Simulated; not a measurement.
**NbP: a frozen normal mode**

Aim: for NbP, trace the energy along mode 13.

Method: DFT PBE, scalar-relativistic, plane waves, PAW.

2 further runs of the same task are left out: 2 set aside as unsound or not needed. Runs told in other sessions of the task aren't counted.

## 1. The structure to begin with

It takes space group I4_1md (No. 109, tetragonal). The conventional cell has a = 3.347 Å, b = 3.347 Å, c = 11.428 Å, α = 90.00°, β = 90.00°, γ = 90.00°. Nb (site symmetry 2mm) is surrounded by 6 P at 2.54 to 2.55 Å. P (site symmetry 2mm) is surrounded by 6 Nb at 2.54 to 2.55 Å.

As a file:

```
Nb P
1.0
     0.00000   -3.34705    0.00000
    -3.34705    0.00000    0.00000
     0.00000    0.00000  -11.42796
Nb P
4 4
Direct
  0.00000 0.00000 0.24997
  0.50000 0.50000 0.74997
  0.00000 0.50000 0.49997
  0.50000 0.00000 0.99997
  0.50000 0.50000 0.16741
  0.00000 0.00000 0.66741
  0.50000 0.00000 0.41741
  0.00000 0.50000 0.91741
```

It goes back to an entry of the Materials Project.

It is built from the cell relaxed beforehand with the same method (16.00 Å³/atom).

## 2. The reference cell

The cell is repeated 2 times, 8 atoms in all. Reference values: F = -21240.1453 eV; pressure 0.00 GPa; largest force 0.002 eV/Å; gap on the mesh none (metal). It was computed beforehand with the settings of the runs below.

## 3. Next: a frozen normal mode

Mode 13 of the phonon run on this cell, counted from the lowest, is frozen in: each atom moves by x times its row below, so x is the largest displacement.

```
atom      ux     uy     uz
 Nb1  -0.053  0.000  0.000
 Nb2  -0.053  0.000  0.000
 Nb3   0.353  0.000  0.000
 Nb4   0.353  0.000  0.000
  P5   0.099  0.000  0.000
  P6   0.099  0.000  0.000
  P7  -1.000  0.000  0.000
  P8  -1.000  0.000  0.000
```

## 4. At x = -0.300 Å

Contents of input.yaml:

```yaml
crystal:
  lattice:
    - [0.0, -3.3470468457, 0.0]
    - [-3.3470468457, 0.0, 0.0]
    - [0.0, 0.0, -11.4279644616]
  atoms:
    - { symbol: Nb, position: [0.0, -0.0047430758, 0.2499653172] }
    - { symbol: Nb, position: [0.5, 0.4952569242, 0.7499653172] }
    - { symbol: Nb, position: [1.0, 0.5316553549, 0.4999653172] }
    - { symbol: Nb, position: [0.5, 0.0316553549, 0.9999653172] }
    - { symbol: P, position: [0.5, 0.5089073749, 0.1674061078] }
    - { symbol: P, position: [0.0, 1.0089073749, 0.6674061078] }
    - { symbol: P, position: [0.5, -0.0896312522, 0.4174061078] }
    - { symbol: P, position: [0.0, 0.4103687478, 0.9174061078] }
basis:
  ecutwfc: 420
kpoints:
  mp_grid: { grid: [14, 14, 4] }
hamiltonian:
  xc: pbe
scf:
  occupations: { method: gaussian, width: 0.15 }
output:
  forces: true
  stress: true
  eigenvalues: true
```

The run is started by

```bash
$ dft run input.yaml --threads 2 --pin off --max-ram 5120MiB --backend cpu --events-out ev --progress --plain --runs-dir out
```

The program printed, shortened:

```text
Warning: RAYON_NUM_THREADS=2 ignored (pool sized by the plan → 2); use --threads N
[...]
Pseudopotentials: kind: paw
Pseudopotential: Nb, paw, valence charge 13, recommended cutoff 420 eV (normal), Nb.paw
Pseudopotential: P, paw, valence charge 5, recommended cutoff 420 eV (normal), P.paw
Functional definition: PBE
[...]
Crystal: 8 atoms, lattice volume = 128.024 Å³
Basis set: ecut = 420 eV, 2503 PW (Γ), exchange–correlation on 48×48×160 points (8 copies of the dense FFT grid, shifted against one another)
Bands: 44, of which v1, the nominal top of the filled ones, is band 36 counted from 1 (35 counted from 0)
Symmetry: 4 space group operations
Space group: Cm (ITA 8), of the structure as read, at distance tolerance 5.0e-5 Å
k-points: 240 of 784 (time reversal used)
[...]
SCF iter   1: F=—  HF=-21238.681037 eV  |F-HF|=—  |Δ(HF+E_count)|=         —  Δρ=7.45e-3  dr2=5.92e-2  ethr=1.77e-3  ⟨swp⟩=6.0  Hψ=43937  notcnv=0
[...]
SCF iter   6: F=-21238.679770 eV  HF=-21238.679770 eV  |F-HF|=2.54e-9  |Δ(HF+E_count)|=   1.11e-7  Δρ=7.01e-6  dr2=6.88e-8  ethr=1.39e-10  ⟨swp⟩=8.5  Hψ=48880  notcnv=0
[...]
SCF converged after 6 iterations
Free energy (F): -21238.679770 eV
[...]
E sigma→0 (E₀):  -21238.672321 eV
Entropy (-TS):   -0.014896 eV (-1.862 meV/atom)
Fermi energy:    15.075283 eV
[...]
--- Forces (eV/Å), atoms counted from 1 ---
  atom   1  Nb    -0.54672022     0.00000000    -0.32643354
  atom   2  Nb    -0.54672022     0.00000000    -0.32643354
  atom   3  Nb     3.73232913    -0.00000000    -1.02668167
  atom   4  Nb     3.73232913    -0.00000000    -1.02668167
  atom   5  P      0.27632944     0.00000000     0.00194720
  atom   6  P      0.27632944     0.00000000     0.00194720
  atom   7  P     -3.46197191     0.00000000     1.35116808
  atom   8  P     -3.46197191     0.00000000     1.35116808
[...]
--- Stress (GPa, compression-positive) ---
        2.469008       0.000000      -3.408748
        0.000000       9.621847       0.000000
       -3.408747       0.000000       3.010536
  P = ⅓ Tr σ = 5.0338 GPa (50.338 kbar)
--- Band table (eV; the first three rows and the last of 240) ---
[...]
```

Run time: 13 s. Hardware: 2 threads of AMD EPYC 9R45 (Zen 5), shared host; peak memory 1.1 GiB.

## 5. Point x = 0.225 Å

Contents of input.yaml:

```yaml
crystal:
  lattice:
    - [0.0, -3.3470468457, 0.0]
    - [-3.3470468457, 0.0, 0.0]
    - [0.0, 0.0, -11.4279644616]
  atoms:
    - { symbol: Nb, position: [0.0, 0.0035573068, 0.2499653172] }
    - { symbol: Nb, position: [0.5, 0.5035573068, 0.7499653172] }
    - { symbol: Nb, position: [1.0, 0.4762584838, 0.4999653172] }
    - { symbol: Nb, position: [0.5, -0.0237415162, 0.9999653172] }
    - { symbol: P, position: [0.5, 0.4933194689, 0.1674061078] }
    - { symbol: P, position: [0.0, 0.9933194689, 0.6674061078] }
    - { symbol: P, position: [0.5, 0.0672234392, 0.4174061078] }
    - { symbol: P, position: [0.0, 0.5672234392, 0.9174061078] }
basis:
  ecutwfc: 420
kpoints:
  mp_grid: { grid: [14, 14, 4] }
hamiltonian:
  xc: pbe
scf:
  occupations: { method: gaussian, width: 0.15 }
output:
  forces: true
  stress: true
  eigenvalues: true
```

The run is started by

```bash
$ dft run input.yaml --threads 2 --pin off --max-ram 5120MiB --backend cpu --events-out ev --progress --plain --runs-dir out
```

The program printed, shortened:

```text
[...]
SCF converged after 6 iterations
Free energy (F): -21239.318968 eV
[...]
E sigma→0 (E₀):  -21239.312686 eV
Entropy (-TS):   -0.012565 eV (-1.571 meV/atom)
Fermi energy:    15.031462 eV
[...]
--- Forces (eV/Å), atoms counted from 1 ---
  atom   1  Nb     0.41550718     0.00000000    -0.18533349
  atom   2  Nb     0.41550718     0.00000000    -0.18533349
  atom   3  Nb    -2.81965334     0.00000000    -0.56432998
  atom   4  Nb    -2.81965334     0.00000000    -0.56432998
  atom   5  P     -0.22737401     0.00000000    -0.00402012
  atom   6  P     -0.22737401     0.00000000    -0.00402012
  atom   7  P      2.63153212     0.00000000     0.75368423
  atom   8  P      2.63153212     0.00000000     0.75368423
[...]
--- Stress (GPa, compression-positive) ---
        1.539176       0.000000       2.655610
        0.000000       5.379957       0.000000
        2.655609       0.000000       1.688406
  P = ⅓ Tr σ = 2.8692 GPa (28.692 kbar)
--- Band table (eV; the first three rows and the last of 240) ---
[...]
```

It took 13 s on 2 threads of AMD EPYC 9R45 (Zen 5), shared host; peak memory 1.1 GiB.

## 6. x = -0.150 Å

Contents of input.yaml:

```yaml
crystal:
  lattice:
    - [0.0, -3.3470468457, 0.0]
    - [-3.3470468457, 0.0, 0.0]
    - [0.0, 0.0, -11.4279644616]
  atoms:
    - { symbol: Nb, position: [0.0, -0.0023715379, 0.2499653172] }
    - { symbol: Nb, position: [0.5, 0.4976284621, 0.7499653172] }
    - { symbol: Nb, position: [1.0, 0.5158276775, 0.4999653172] }
    - { symbol: Nb, position: [0.5, 0.0158276775, 0.9999653172] }
    - { symbol: P, position: [0.5, 0.5044536874, 0.1674061078] }
    - { symbol: P, position: [0.0, 1.0044536874, 0.6674061078] }
    - { symbol: P, position: [0.5, -0.0448156261, 0.4174061078] }
    - { symbol: P, position: [0.0, 0.4551843739, 0.9174061078] }
basis:
  ecutwfc: 420
kpoints:
  mp_grid: { grid: [14, 14, 4] }
hamiltonian:
  xc: pbe
scf:
  occupations: { method: gaussian, width: 0.15 }
output:
  forces: true
  stress: true
  eigenvalues: true
```

The run is started by

```bash
$ dft run input.yaml --threads 2 --pin off --max-ram 5120MiB --backend cpu --events-out ev --progress --plain --runs-dir out
```

The program printed, shortened:

```text
Warning: RAYON_NUM_THREADS=2 ignored (pool sized by the plan → 2); use --threads N
[...]
[... 4 set-up lines as earlier in the session ...]
[...]
Crystal: 8 atoms, lattice volume = 128.024 Å³
Basis set: ecut = 420 eV, 2503 PW (Γ), exchange–correlation on 48×48×160 points (8 copies of the dense FFT grid, shifted against one another)
Bands: 44, of which v1, the nominal top of the filled ones, is band 36 counted from 1 (35 counted from 0)
[... 2 set-up lines as earlier in the session ...]
k-points: 240 of 784 (time reversal used)
[...]
SCF converged after 6 iterations
Free energy (F): -21239.778427 eV
[...]
E sigma→0 (E₀):  -21239.772384 eV
Entropy (-TS):   -0.012085 eV (-1.511 meV/atom)
Fermi energy:    14.993686 eV
[...]
--- Forces (eV/Å), atoms counted from 1 ---
  atom   1  Nb    -0.27846354     0.00000000    -0.08158574
  atom   2  Nb    -0.27846354     0.00000000    -0.08158574
  atom   3  Nb     1.87228316     0.00000000    -0.24566383
  atom   4  Nb     1.87228316     0.00000000    -0.24566383
  atom   5  P      0.16393746    -0.00000000    -0.00307587
  atom   6  P      0.16393746    -0.00000000    -0.00307587
  atom   7  P     -1.75775886    -0.00000000     0.33032678
  atom   8  P     -1.75775886    -0.00000000     0.33032678
[...]
--- Stress (GPa, compression-positive) ---
        0.719383       0.000000      -1.799742
        0.000000       2.371532       0.000000
       -1.799741       0.000000       0.767428
  P = ⅓ Tr σ = 1.2861 GPa (12.861 kbar)
--- Band table (eV; the first three rows and the last of 240) ---
[...]
```

Wall time 13 s (2 threads of AMD EPYC 9R45 (Zen 5), shared host); peak memory 1.1 GiB.

## 7. x = 0.075 Å

Contents of input.yaml:

```yaml
crystal:
  lattice:
    - [0.0, -3.3470468457, 0.0]
    - [-3.3470468457, 0.0, 0.0]
    - [0.0, 0.0, -11.4279644616]
  atoms:
    - { symbol: Nb, position: [0.0, 0.0011857689, 0.2499653172] }
    - { symbol: Nb, position: [0.5, 0.5011857689, 0.7499653172] }
    - { symbol: Nb, position: [1.0, 0.4920861613, 0.4999653172] }
    - { symbol: Nb, position: [0.5, -0.0079138387, 0.9999653172] }
    - { symbol: P, position: [0.5, 0.4977731563, 0.1674061078] }
    - { symbol: P, position: [0.0, 0.9977731563, 0.6674061078] }
    - { symbol: P, position: [0.5, 0.0224078131, 0.4174061078] }
    - { symbol: P, position: [0.0, 0.5224078131, 0.9174061078] }
basis:
  ecutwfc: 420
kpoints:
  mp_grid: { grid: [14, 14, 4] }
hamiltonian:
  xc: pbe
scf:
  occupations: { method: gaussian, width: 0.15 }
output:
  forces: true
  stress: true
  eigenvalues: true
```

The run is started by

```bash
$ dft run input.yaml --threads 2 --pin off --max-ram 5120MiB --backend cpu --events-out ev --progress --plain --runs-dir out
```

The program printed, shortened:

```text
Warning: RAYON_NUM_THREADS=2 ignored (pool sized by the plan → 2); use --threads N
[...]
[... 4 set-up lines as earlier in the session ...]
[...]
Crystal: 8 atoms, lattice volume = 128.024 Å³
Basis set: ecut = 420 eV, 2503 PW (Γ), exchange–correlation on 48×48×160 points (8 copies of the dense FFT grid, shifted against one another)
Bands: 44, of which v1, the nominal top of the filled ones, is band 36 counted from 1 (35 counted from 0)
[... 2 set-up lines as earlier in the session ...]
k-points: 240 of 784 (time reversal used)
[...]
SCF converged after 6 iterations
Free energy (F): -21240.053754 eV
[...]
E sigma→0 (E₀):  -21240.047499 eV
Entropy (-TS):   -0.012510 eV (-1.564 meV/atom)
Fermi energy:    14.971205 eV
[...]
--- Forces (eV/Å), atoms counted from 1 ---
  atom   1  Nb     0.13920029     0.00000000    -0.02119088
  atom   2  Nb     0.13920029     0.00000000    -0.02119088
  atom   3  Nb    -0.93057401     0.00000000    -0.06173634
  atom   4  Nb    -0.93057401     0.00000000    -0.06173634
  atom   5  P     -0.08595920     0.00000000     0.00023207
  atom   6  P     -0.08595920     0.00000000     0.00023207
  atom   7  P      0.87733219     0.00000000     0.08269626
  atom   8  P      0.87733219     0.00000000     0.08269626
[...]
--- Stress (GPa, compression-positive) ---
        0.173556       0.000000       0.904667
        0.000000       0.579639       0.000000
        0.904667       0.000000       0.215555
  P = ⅓ Tr σ = 0.3229 GPa (3.229 kbar)
--- Band table (eV; the first three rows and the last of 240) ---
[...]
```

Run time: 13 s. Hardware: 2 threads of AMD EPYC 9R45 (Zen 5), shared host; peak memory 1.1 GiB.

## 8. Point x = 0.263 Å

Contents of input.yaml:

```yaml
crystal:
  lattice:
    - [0.0, -3.3470468457, 0.0]
    - [-3.3470468457, 0.0, 0.0]
    - [0.0, 0.0, -11.4279644616]
  atoms:
    - { symbol: Nb, position: [0.0, 0.0041501913, 0.2499653172] }
    - { symbol: Nb, position: [0.5, 0.5041501913, 0.7499653172] }
    - { symbol: Nb, position: [1.0, 0.4723015644, 0.4999653172] }
    - { symbol: Nb, position: [0.5, -0.0276984356, 0.9999653172] }
    - { symbol: P, position: [0.5, 0.492206047, 0.1674061078] }
    - { symbol: P, position: [0.0, 0.992206047, 0.6674061078] }
    - { symbol: P, position: [0.5, 0.0784273457, 0.4174061078] }
    - { symbol: P, position: [0.0, 0.5784273457, 0.9174061078] }
basis:
  ecutwfc: 420
kpoints:
  mp_grid: { grid: [14, 14, 4] }
hamiltonian:
  xc: pbe
scf:
  occupations: { method: gaussian, width: 0.15 }
output:
  forces: true
  stress: true
  eigenvalues: true
```

The run is started by

```bash
$ dft run input.yaml --threads 2 --pin off --max-ram 5120MiB --backend cpu --events-out ev --progress --plain --runs-dir out
```

The program printed, shortened:

```text
[...]
SCF converged after 6 iterations
Free energy (F): -21239.021213 eV
[...]
E sigma→0 (E₀):  -21239.014399 eV
Entropy (-TS):   -0.013628 eV (-1.703 meV/atom)
Fermi energy:    15.054554 eV
[...]
--- Forces (eV/Å), atoms counted from 1 ---
  atom   1  Nb     0.48225922     0.00000000    -0.25168462
  atom   2  Nb     0.48225922     0.00000000    -0.25168462
  atom   3  Nb    -3.28320951     0.00000000    -0.77746616
  atom   4  Nb    -3.28320951     0.00000000    -0.77746616
  atom   5  P     -0.25366024     0.00000000    -0.00196306
  atom   6  P     -0.25366024     0.00000000    -0.00196306
  atom   7  P      3.05463115     0.00000000     1.03111286
  atom   8  P      3.05463115     0.00000000     1.03111286
[...]
--- Stress (GPa, compression-positive) ---
        1.992862       0.000000       3.048565
        0.000000       7.349383       0.000000
        3.048564       0.000000       2.299929
  P = ⅓ Tr σ = 3.8807 GPa (38.807 kbar)
--- Band table (eV; the first three rows and the last of 240) ---
[...]
```

Wall time 13 s (2 threads of AMD EPYC 9R45 (Zen 5), shared host); peak memory 1.1 GiB.

## 9. At x = 0.188 Å

Contents of input.yaml:

```yaml
crystal:
  lattice:
    - [0.0, -3.3470468457, 0.0]
    - [-3.3470468457, 0.0, 0.0]
    - [0.0, 0.0, -11.4279644616]
  atoms:
    - { symbol: Nb, position: [0.0, 0.0029644224, 0.2499653172] }
    - { symbol: Nb, position: [0.5, 0.5029644224, 0.7499653172] }
    - { symbol: Nb, position: [1.0, 0.4802154032, 0.4999653172] }
    - { symbol: Nb, position: [0.5, -0.0197845968, 0.9999653172] }
    - { symbol: P, position: [0.5, 0.4944328907, 0.1674061078] }
    - { symbol: P, position: [0.0, 0.9944328907, 0.6674061078] }
    - { symbol: P, position: [0.5, 0.0560195326, 0.4174061078] }
    - { symbol: P, position: [0.0, 0.5560195326, 0.9174061078] }
basis:
  ecutwfc: 420
kpoints:
  mp_grid: { grid: [14, 14, 4] }
hamiltonian:
  xc: pbe
scf:
  occupations: { method: gaussian, width: 0.15 }
output:
  forces: true
  stress: true
  eigenvalues: true
```

The run is started by

```bash
$ dft run input.yaml --threads 2 --pin off --max-ram 5120MiB --backend cpu --events-out ev --progress --plain --runs-dir out
```

The program printed, shortened:

```text
[...]
SCF converged after 6 iterations
Free energy (F): -21239.571632 eV
[...]
E sigma→0 (E₀):  -21239.565590 eV
Entropy (-TS):   -0.012084 eV (-1.510 meV/atom)
Fermi energy:    15.010746 eV
[...]
--- Forces (eV/Å), atoms counted from 1 ---
  atom   1  Nb     0.34746271     0.00000000    -0.12818523
  atom   2  Nb     0.34746271     0.00000000    -0.12818523
  atom   3  Nb    -2.34692930     0.00000000    -0.38740617
  atom   4  Nb    -2.34692930     0.00000000    -0.38740617
  atom   5  P     -0.19764500     0.00000000    -0.00416377
  atom   6  P     -0.19764500     0.00000000    -0.00416377
  atom   7  P      2.19711713     0.00000000     0.51975624
  atom   8  P      2.19711713     0.00000000     0.51975624
[...]
--- Stress (GPa, compression-positive) ---
        1.105120       0.000000       2.236040
        0.000000       3.722051       0.000000
        2.236040       0.000000       1.179645
  P = ⅓ Tr σ = 2.0023 GPa (20.023 kbar)
--- Band table (eV; the first three rows and the last of 240) ---
[...]
```

It took 13 s on 2 threads of AMD EPYC 9R45 (Zen 5), shared host; peak memory 1.1 GiB.

## 10. Point x = 0.113 Å

Contents of input.yaml:

```yaml
crystal:
  lattice:
    - [0.0, -3.3470468457, 0.0]
    - [-3.3470468457, 0.0, 0.0]
    - [0.0, 0.0, -11.4279644616]
  atoms:
    - { symbol: Nb, position: [0.0, 0.0017786534, 0.2499653172] }
    - { symbol: Nb, position: [0.5, 0.5017786534, 0.7499653172] }
    - { symbol: Nb, position: [1.0, 0.4881292419, 0.4999653172] }
    - { symbol: Nb, position: [0.5, -0.0118707581, 0.9999653172] }
    - { symbol: P, position: [0.5, 0.4966597344, 0.1674061078] }
    - { symbol: P, position: [0.0, 0.9966597344, 0.6674061078] }
    - { symbol: P, position: [0.5, 0.0336117196, 0.4174061078] }
    - { symbol: P, position: [0.0, 0.5336117196, 0.9174061078] }
basis:
  ecutwfc: 420
kpoints:
  mp_grid: { grid: [14, 14, 4] }
hamiltonian:
  xc: pbe
scf:
  occupations: { method: gaussian, width: 0.15 }
output:
  forces: true
  stress: true
  eigenvalues: true
```

The run is started by

```bash
$ dft run input.yaml --threads 2 --pin off --max-ram 5120MiB --backend cpu --events-out ev --progress --plain --runs-dir out
```

The program printed, shortened:

```text
Warning: RAYON_NUM_THREADS=2 ignored (pool sized by the plan → 2); use --threads N
[...]
[... 4 set-up lines as earlier in the session ...]
[...]
Crystal: 8 atoms, lattice volume = 128.024 Å³
Basis set: ecut = 420 eV, 2503 PW (Γ), exchange–correlation on 48×48×160 points (8 copies of the dense FFT grid, shifted against one another)
Bands: 44, of which v1, the nominal top of the filled ones, is band 36 counted from 1 (35 counted from 0)
[... 2 set-up lines as earlier in the session ...]
k-points: 240 of 784 (time reversal used)
[...]
SCF converged after 6 iterations
Free energy (F): -21239.939122 eV
[...]
E sigma→0 (E₀):  -21239.932976 eV
Entropy (-TS):   -0.012291 eV (-1.536 meV/atom)
Fermi energy:    14.980500 eV
[...]
--- Forces (eV/Å), atoms counted from 1 ---
  atom   1  Nb     0.20891154    -0.00000000    -0.04599932
  atom   2  Nb     0.20891154    -0.00000000    -0.04599932
  atom   3  Nb    -1.39974758     0.00000000    -0.13761540
  atom   4  Nb    -1.39974758     0.00000000    -0.13761540
  atom   5  P     -0.12644595     0.00000000    -0.00142236
  atom   6  P     -0.12644595     0.00000000    -0.00142236
  atom   7  P      1.31728159    -0.00000000     0.18503776
  atom   8  P      1.31728159    -0.00000000     0.18503776
[...]
--- Stress (GPa, compression-positive) ---
        0.404703       0.000000       1.354445
        0.000000       1.324827       0.000000
        1.354445       0.000000       0.446572
  P = ⅓ Tr σ = 0.7254 GPa (7.254 kbar)
--- Band table (eV; the first three rows and the last of 240) ---
[...]
```

Run time: 13 s. Hardware: 2 threads of AMD EPYC 9R45 (Zen 5), shared host; peak memory 1.1 GiB.

## 11. Point x = 0.037 Å

Contents of input.yaml:

```yaml
crystal:
  lattice:
    - [0.0, -3.3470468457, 0.0]
    - [-3.3470468457, 0.0, 0.0]
    - [0.0, 0.0, -11.4279644616]
  atoms:
    - { symbol: Nb, position: [0.0, 0.0005928845, 0.2499653172] }
    - { symbol: Nb, position: [0.5, 0.5005928845, 0.7499653172] }
    - { symbol: Nb, position: [1.0, 0.4960430806, 0.4999653172] }
    - { symbol: Nb, position: [0.5, -0.0039569194, 0.9999653172] }
    - { symbol: P, position: [0.5, 0.4988865781, 0.1674061078] }
    - { symbol: P, position: [0.0, 0.9988865781, 0.6674061078] }
    - { symbol: P, position: [0.5, 0.0112039065, 0.4174061078] }
    - { symbol: P, position: [0.0, 0.5112039065, 0.9174061078] }
basis:
  ecutwfc: 420
kpoints:
  mp_grid: { grid: [14, 14, 4] }
hamiltonian:
  xc: pbe
scf:
  occupations: { method: gaussian, width: 0.15 }
output:
  forces: true
  stress: true
  eigenvalues: true
```

The run is started by

```bash
$ dft run input.yaml --threads 2 --pin off --max-ram 5120MiB --backend cpu --events-out ev --progress --plain --runs-dir out
```

The program printed, shortened:

```text
[...]
SCF converged after 6 iterations
Free energy (F): -21240.122454 eV
[...]
E sigma→0 (E₀):  -21240.116127 eV
Entropy (-TS):   -0.012653 eV (-1.582 meV/atom)
Fermi energy:    14.965704 eV
[...]
--- Forces (eV/Å), atoms counted from 1 ---
  atom   1  Nb     0.06955316     0.00000000    -0.00663692
  atom   2  Nb     0.06955316     0.00000000    -0.00663692
  atom   3  Nb    -0.46441771     0.00000000    -0.01675316
  atom   4  Nb    -0.46441771     0.00000000    -0.01675316
  atom   5  P     -0.04347302    -0.00000000     0.00142201
  atom   6  P     -0.04347302    -0.00000000     0.00142201
  atom   7  P      0.43833700     0.00000000     0.02196932
  atom   8  P      0.43833700     0.00000000     0.02196932
[...]
--- Stress (GPa, compression-positive) ---
        0.032692       0.000000       0.452762
        0.000000       0.133781       0.000000
        0.452762       0.000000       0.075570
  P = ⅓ Tr σ = 0.0807 GPa (0.807 kbar)
--- Band table (eV; the first three rows and the last of 240) ---
[...]
```

It took 13 s on 2 threads of AMD EPYC 9R45 (Zen 5), shared host; peak memory 1.1 GiB.

## 12. Results of the scan

The scan, with free energies counted from the undisturbed cell:

| x (Å) | ΔE (meV/cell) | force along the mode (eV/Å) | pressure (GPa) |
| --- | --- | --- | --- |
| -0.300 | 1465.6 | 9.673 | 5.0 |
| -0.150 | 366.9 | 4.900 | 1.3 |
| 0.000 | 0.0 | 0.000 | 0.0 |
| 0.037 | 22.9 | -1.221 | 0.1 |
| 0.075 | 91.6 | -2.444 | 0.3 |
| 0.113 | 206.2 | -3.670 | 0.7 |
| 0.188 | 573.7 | -6.128 | 2.0 |
| 0.225 | 826.4 | -7.344 | 2.9 |
| 0.263 | 1124.1 | -8.530 | 3.9 |

Not run, since symmetry makes them alike: 0.300 repeats -0.300, -0.225 repeats 0.225, 0.150 repeats -0.150, -0.075 repeats 0.075. Energy, pressure and gap are the same there.

## 13. What came out

```
                                          quantity     value
                   harmonic wavenumber of the mode  320 cm⁻¹
the same from the force at an amplitude of 0.037 Å  320 cm⁻¹
```

In words: The force at the smallest amplitude gives 320 cm⁻¹ against 320 cm⁻¹ from the phonon run, so the curve is close to a parabola there. The undisturbed cell stays the lowest of the sampled points.
